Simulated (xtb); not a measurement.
# GFN2-xTB run of C7H8O (anisole)

Wanted: a structure relaxation of C7H8O (anisole). 

The calculation is run with xtb 6.7.1 later snapshot.

## (1) The system as given

C7H8O: 16 atoms, total charge 0, spin state singlet. As SMILES, `COc1ccccc1`. Geometry: relaxed at GFN2-xTB. This is one conformer, not always the lowest. The run starts from this shape.

Bond lengths: C1–O2 1.406 Å, O2–C3 1.364 Å, C3–C4 1.390 Å, C4–C5 1.386 Å, C5–C6 1.382 Å, C6–C7 1.387 Å, C3–C8 1.396 Å, C7–C8 1.379 Å, C1–H9 1.089 Å, C1–H10 1.095 Å, C1–H11 1.095 Å, C4–H12 1.079 Å, C5–H13 1.080 Å, C6–H14 1.079 Å, C7–H15 1.080 Å, C8–H16 1.079 Å. Some angles: C1–O2–C3 118.6°, O2–C3–C4 125.0°, O2–C3–C8 115.7°, C4–C3–C8 119.3°, C3–C4–C5 119.8°, C4–C5–C6 120.8°, C5–C6–C7 119.4°, C6–C7–C8 120.3°, C3–C8–C7 120.4°, O2–C1–H9 105.7°.

## (2) A structure relaxation at GFN2-xTB

.CHRG reads:

```
0
```

.UHF reads:

```
0
```

start.xyz reads:

```xyz
16
C7H8O
C      2.05551000    -1.71967000    -0.24228000
O      0.85602000    -1.58209000     0.47785000
C      0.08686000    -0.47743000     0.26023000
C      0.39445000     0.54519000    -0.62964000
C     -0.46786000     1.62169000    -0.76549000
C     -1.63307000     1.69376000    -0.02632000
C     -1.94007000     0.67375000     0.86150000
C     -1.09050000    -0.40240000     1.00609000
H      2.49363000    -2.65946000     0.09043000
H      2.75128000    -0.90181000    -0.02709000
H      1.87467000    -1.76847000    -1.32127000
H      1.29615000     0.51612000    -1.22112000
H     -0.21869000     2.40977000    -1.46120000
H     -2.29790000     2.53664000    -0.13924000
H     -2.84781000     0.71895000     1.44524000
H     -1.31267000    -1.20454000     1.69232000
```

Command:

```console
$ xtb start.xyz --gfn 2 --opt vtight | tee xtb.out
```

Q: Predict the results. Wanted: total energy at the end; dipole moment; HOMO energy; LUMO energy; HOMO–LUMO gap; dispersion energy; mean polarisability.

Computed results:

Level: GFN2-xTB.

| quantity | value |
| --- | --- |
| total energy at the end | -23.11320 Eh |
| dipole moment | 1.42 D |
| HOMO energy | -10.26 eV |
| LUMO energy | -6.00 eV |
| HOMO–LUMO gap | 4.27 eV |
| dispersion energy | -30.34 kJ/mol |
| mean polarisability (D4 model) | 84.3 bohr³ |

At the final geometry: Bond lengths: C1–O2 1.406 Å, O2–C3 1.364 Å, C3–C4 1.390 Å, C4–C5 1.386 Å, C5–C6 1.382 Å, C6–C7 1.387 Å, C3–C8 1.396 Å, C7–C8 1.379 Å, C1–H9 1.089 Å, C1–H10 1.095 Å, C1–H11 1.095 Å, C4–H12 1.079 Å, C5–H13 1.080 Å, C6–H14 1.079 Å, C7–H15 1.080 Å, C8–H16 1.079 Å. Some angles: C1–O2–C3 118.6°, O2–C3–C4 125.0°, O2–C3–C8 115.7°, C4–C3–C8 119.3°, C3–C4–C5 119.8°, C4–C5–C6 120.9°, C5–C6–C7 119.4°, C6–C7–C8 120.3°, C3–C8–C7 120.4°, O2–C1–H9 105.7°. The optimisation took 3 steps and changed the energy by -0.000 eV. Mulliken charges run from -0.27 on O2 to +0.14 on C3. The measured mean polarisability is 88.4 bohr³ (NIST CCCBDB); the computed value is 4.1 bohr³ (5 %) too low.

**Sources of the measured values.**

From NIST CCCBDB, for the gas: mean polarisability 88.4 bohr³.

Timing: the xtb run behind this (16 atoms in its input) took 0.04 s of wall time on one thread of Arm Neoverse V2. The host was shared with other jobs, which can slow a run.
